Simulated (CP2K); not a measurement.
# CBr2F2 (SMILES FC(F)(Br)Br) at HF/STO-3G

Aim: the energy change on altering one bond length of CBr2F2 at HF/STO-3G, from 2 runs. 

Program for the calculation: CP2K 2026.2.

**The experiment to reproduce.**

From NIST CCCBDB, for the gas: dipole moment 0.66 D.

The runs below try to reproduce these values; the comparison stands at the end.

### 1 Starting point

The species is CBr2F2 (5 atoms), typed as a singlet with charge 0. As SMILES, `FC(F)(Br)Br`. Geometry: relaxed at PBE0-D4/def2-TZVP.

Bond lengths: F1–C2 1.324 Å, C2–F3 1.324 Å, C2–Br4 1.933 Å, C2–Br5 1.933 Å. Angles: F1–C2–F3 108.1°, F1–C2–Br4 109.2°, F1–C2–Br5 109.2°, F3–C2–Br4 109.2°, F3–C2–Br5 109.2°, Br4–C2–Br5 111.7°.

### 2 A single-point energy at HF/STO-3G

The input, qs.inp:

```
&global
  project qs
  run_type ENERGY
  print_level MEDIUM
&end

&force_eval
  method QUICKSTEP
  &dft
    basis_set_file_name ./sto_3g.basis
    potential_file_name POTENTIAL
    ! Quickstep
    &qs
      method GAPW
      eps_default 1.0E-10
    &end
    ! real-space grids
    &mgrid
      cutoff 280
      rel_cutoff 50
      ngrids 4
    &end
    ! cluster boundary conditions
    &poisson
      periodic NONE
      poisson_solver MULTIPOLE
    &end
    ! self-consistent field
    &scf
      scf_guess ATOMIC
      eps_scf 1.0E-07
      max_scf 100
      added_mos 5
      &diagonalization
        algorithm STANDARD
      &end
      &mixing
        method DIRECT_P_MIXING
        alpha 0.4
      &end
    &end
    ! functional
    &xc
      &xc_functional NONE
      &end
      ! exact exchange
      &hf
        fraction 1
        &screening
          eps_schwarz 1.0E-10
        &end
        &memory
          max_memory 1050
        &end
      &end
    &end
    ! extra output
    &print
      &moments
        periodic F
        reference COM
        max_moment 1
      &end
      &mo ON
        energies T
        occupation_numbers T
        ndigits 6
        &each
          qs_scf 0
        &end
        add_last NUMERIC
      &end
      &lowdin ON
      &end
      &hirshfeld OFF
      &end
      &mo_molden ON
        ndigits 8
      &end
    &end
  &end
  &subsys
    &cell
      abc 8.9 9.7 9.6
      periodic NONE
    &end
    &coord
      F      3.507400     4.392350     6.114200
      C      4.482600     4.418150     5.218800
      F      5.392600     3.524350     5.574500
      Br     3.768500     3.944550     3.485800
      Br     5.287800     6.175650     5.204900
    &end
    &kind F
      basis_set STO-3G
      potential ALL
      lebedev_grid 194
      radial_grid 100
    &end
    &kind C
      basis_set STO-3G
      potential ALL
      lebedev_grid 194
      radial_grid 100
    &end
    &kind Br
      basis_set STO-3G
      potential ALL
      lebedev_grid 194
      radial_grid 100
    &end
  &end
&end
```

Started as:

```
$ OMP_NUM_THREADS=1 cp2k.psmp qs.inp > qs.out
```

Log:

```text
CP2K| version string:                                       CP2K version 2026.2
 CP2K| Input file name                                                    qs.inp

 GLOBAL| Basis set file name                                      ./sto_3g.basis
 GLOBAL| Potential file name                                           POTENTIAL
 GLOBAL| Coordinate file name                                      __STD_INPUT__
 GLOBAL| Method name                                                        CP2K
 GLOBAL| Project name                                                         qs
 GLOBAL| Run type                                                         ENERGY
 GLOBAL| FFT library                                                       FFTW3
 GLOBAL| Diagonalization library                                       ScaLAPACK
 GLOBAL| Global print level                                               MEDIUM
 GLOBAL| Total number of message passing processes                             1
 GLOBAL| Number of threads for this process                                    1
 GLOBAL| CPU model name                          Intel(R) Xeon(R) Platinum 8488C

[... 256 lines left out ...]
  Step     Update method      Time    Convergence         Total energy    Change
[... 6 lines left out ...]
  Decoupling Energy:                                               0.0000057581
[... 5 lines left out ...]
  Decoupling Energy:                                              -0.0000036401
[... 5 lines left out ...]
  Decoupling Energy:                                              -0.0000076776
[... 5 lines left out ...]
  Decoupling Energy:                                              -0.0000076837
[... 5 lines left out ...]
  Decoupling Energy:                                              -0.0000076826
[... 15 lines left out ...]
  Core Hamiltonian energy:                                  -4101.02925702143148
[... 2 lines left out ...]
  Hartree-Fock Exchange energy:                              -206.89871561048579
[... 46 lines left out ...]
  Dipole moment [Debye]
[... 39 lines left out ...]
 -------------------------------------------------------------------------------
```

Run time: 13 s. Hardware: 1 thread of Intel Xeon Platinum 8488C (Sapphire Rapids), shared host; peak memory 0.49 GiB.

### 3 The distorted shape, same level

The input, molecule.xyz:

```xyz
5

F     -1.211965    -0.640661     0.990470
C     -0.236765    -0.614861     0.095070
F      0.673235    -1.508661     0.450770
Br    -0.950865    -1.088461    -1.637930
Br     0.810000     1.669900     0.077000
```

The input, gas.inp:

```
&GLOBAL
  PROJECT gas
  RUN_TYPE ENERGY
  PRINT_LEVEL MEDIUM
&END GLOBAL

&FORCE_EVAL
  METHOD QS
  &DFT
    BASIS_SET_FILE_NAME ./sto_3g.basis
    POTENTIAL_FILE_NAME POTENTIAL
    CHARGE 0
    MULTIPLICITY 1
    &QS
      METHOD GAPW
      EPS_DEFAULT 1.0E-10
    &END QS
    # real-space grids
    &MGRID
      CUTOFF 280
      REL_CUTOFF 50
      NGRIDS 4
    &END MGRID
    # isolated system
    &POISSON
      PERIODIC NONE
      POISSON_SOLVER MULTIPOLE
    &END POISSON
    &SCF
      SCF_GUESS ATOMIC
      EPS_SCF 1.0E-07
      MAX_SCF 150
      ADDED_MOS 10
      &DIAGONALIZATION
        ALGORITHM STANDARD
      &END DIAGONALIZATION
      &MIXING
        METHOD DIRECT_P_MIXING
        ALPHA 0.4
      &END MIXING
    &END SCF
    &XC
      &XC_FUNCTIONAL NONE
      &END XC_FUNCTIONAL
      # exact exchange
      &HF
        FRACTION 1
        &SCREENING
          EPS_SCHWARZ 1.0E-10
          SCREEN_ON_INITIAL_P F
        &END SCREENING
        &INTERACTION_POTENTIAL
          POTENTIAL_TYPE COULOMB
        &END INTERACTION_POTENTIAL
        &MEMORY
          MAX_MEMORY 1050
        &END MEMORY
      &END HF
    &END XC
    # extra output
    &PRINT
      &MOMENTS
        PERIODIC F
        REFERENCE COM
        MAX_MOMENT 1
      &END MOMENTS
      &MO ON
        ENERGIES T
        OCCUPATION_NUMBERS T
        NDIGITS 6
        &EACH
          QS_SCF 0
        &END EACH
        ADD_LAST NUMERIC
      &END MO
      &LOWDIN ON
      &END LOWDIN
      &HIRSHFELD OFF
      &END HIRSHFELD
      &MO_MOLDEN ON
        NDIGITS 8
      &END MO_MOLDEN
    &END PRINT
  &END DFT
  &SUBSYS
    &CELL
      ABC [angstrom] 9 10.2 9.6
      PERIODIC NONE
    &END CELL
    &TOPOLOGY
      COORD_FILE_NAME molecule.xyz
      COORD_FILE_FORMAT XYZ
      &CENTER_COORDINATES
      &END CENTER_COORDINATES
    &END TOPOLOGY
    &KIND F
      BASIS_SET STO-3G
      POTENTIAL ALL
      LEBEDEV_GRID 194
      RADIAL_GRID 100
    &END KIND
    &KIND C
      BASIS_SET STO-3G
      POTENTIAL ALL
      LEBEDEV_GRID 194
      RADIAL_GRID 100
    &END KIND
    &KIND Br
      BASIS_SET STO-3G
      POTENTIAL ALL
      LEBEDEV_GRID 194
      RADIAL_GRID 100
    &END KIND
  &END SUBSYS
&END FORCE_EVAL
```

Started as:

```
$ OMP_NUM_THREADS=1 cp2k.psmp gas.inp > gas.out
```

Log:

```text
CP2K| version string:                                       CP2K version 2026.2
 CP2K| Input file name                                                   gas.inp

 GLOBAL| Basis set file name                                      ./sto_3g.basis
 GLOBAL| Potential file name                                           POTENTIAL
 GLOBAL| Coordinate file name                                       molecule.xyz
 GLOBAL| Method name                                                        CP2K
 GLOBAL| Project name                                                        gas
 GLOBAL| Run type                                                         ENERGY
 GLOBAL| FFT library                                                       FFTW3
 GLOBAL| Diagonalization library                                       ScaLAPACK
 GLOBAL| Global print level                                               MEDIUM
 GLOBAL| Total number of message passing processes                             1
 GLOBAL| Number of threads for this process                                    1
 GLOBAL| CPU model name                          Intel(R) Xeon(R) Platinum 8488C

[... 22 lines left out ...]
 *** WARNING in qs_environment.F:2210 :: More added MOs requested than     ***
[... 235 lines left out ...]
  Decoupling Energy:                                               0.0000338061
[... 6 lines left out ...]
  Decoupling Energy:                                               0.0004911702
[... 5 lines left out ...]
  Decoupling Energy:                                               0.0002516701
[... 5 lines left out ...]
  Decoupling Energy:                                               0.0001369937
[... 5 lines left out ...]
  Decoupling Energy:                                               0.0001371165
[... 5 lines left out ...]
  Decoupling Energy:                                               0.0001370986
[... 5 lines left out ...]
  Decoupling Energy:                                               0.0001370989
[... 15 lines left out ...]
  Core Hamiltonian energy:                                  -4101.36181355987537
[... 2 lines left out ...]
  Hartree-Fock Exchange energy:                              -206.75902207312964
[... 46 lines left out ...]
  Dipole moment [Debye]
[... 39 lines left out ...]
 -------------------------------------------------------------------------------
```

Run time: 13 s. Hardware: 1 thread of Intel Xeon Platinum 8488C (Sapphire Rapids), shared host; peak memory 0.53 GiB.

### 4 Results

Level: HF/STO-3G.

| quantity | value |
| --- | --- |
| first shape: total energy | -5322.81584 Eh |
| first shape: dipole moment | 0.40 D |
| first shape: HOMO energy | -8.95 eV |
| first shape: LUMO energy | 7.16 eV |
| first shape: HOMO–LUMO gap | 16.11 eV |
| distorted shape: total energy | -5322.73992 Eh |
| distorted shape: dipole moment | 1.75 D |
| distorted shape: HOMO energy | -8.19 eV |
| distorted shape: LUMO energy | 2.69 eV |
| distorted shape: HOMO–LUMO gap | 10.88 eV |
| energy change with the C2–Br5 bond stretched from 1.933 to 2.513 Å | 2.066 eV |

With the C2–Br5 bond stretched from 1.933 to 2.513 Å the energy rises by 2.07 eV (199 kJ/mol). The first shape isn't relaxed at this level, so the change isn't measured from a minimum. Mulliken charges (first shape) run from -0.12 on F3 to +0.24 on C2; they depend strongly on the basis. Experiment gives 0.66 D for the dipole moment (NIST CCCBDB), so the computed value is 0.26 D (40 %) too low.
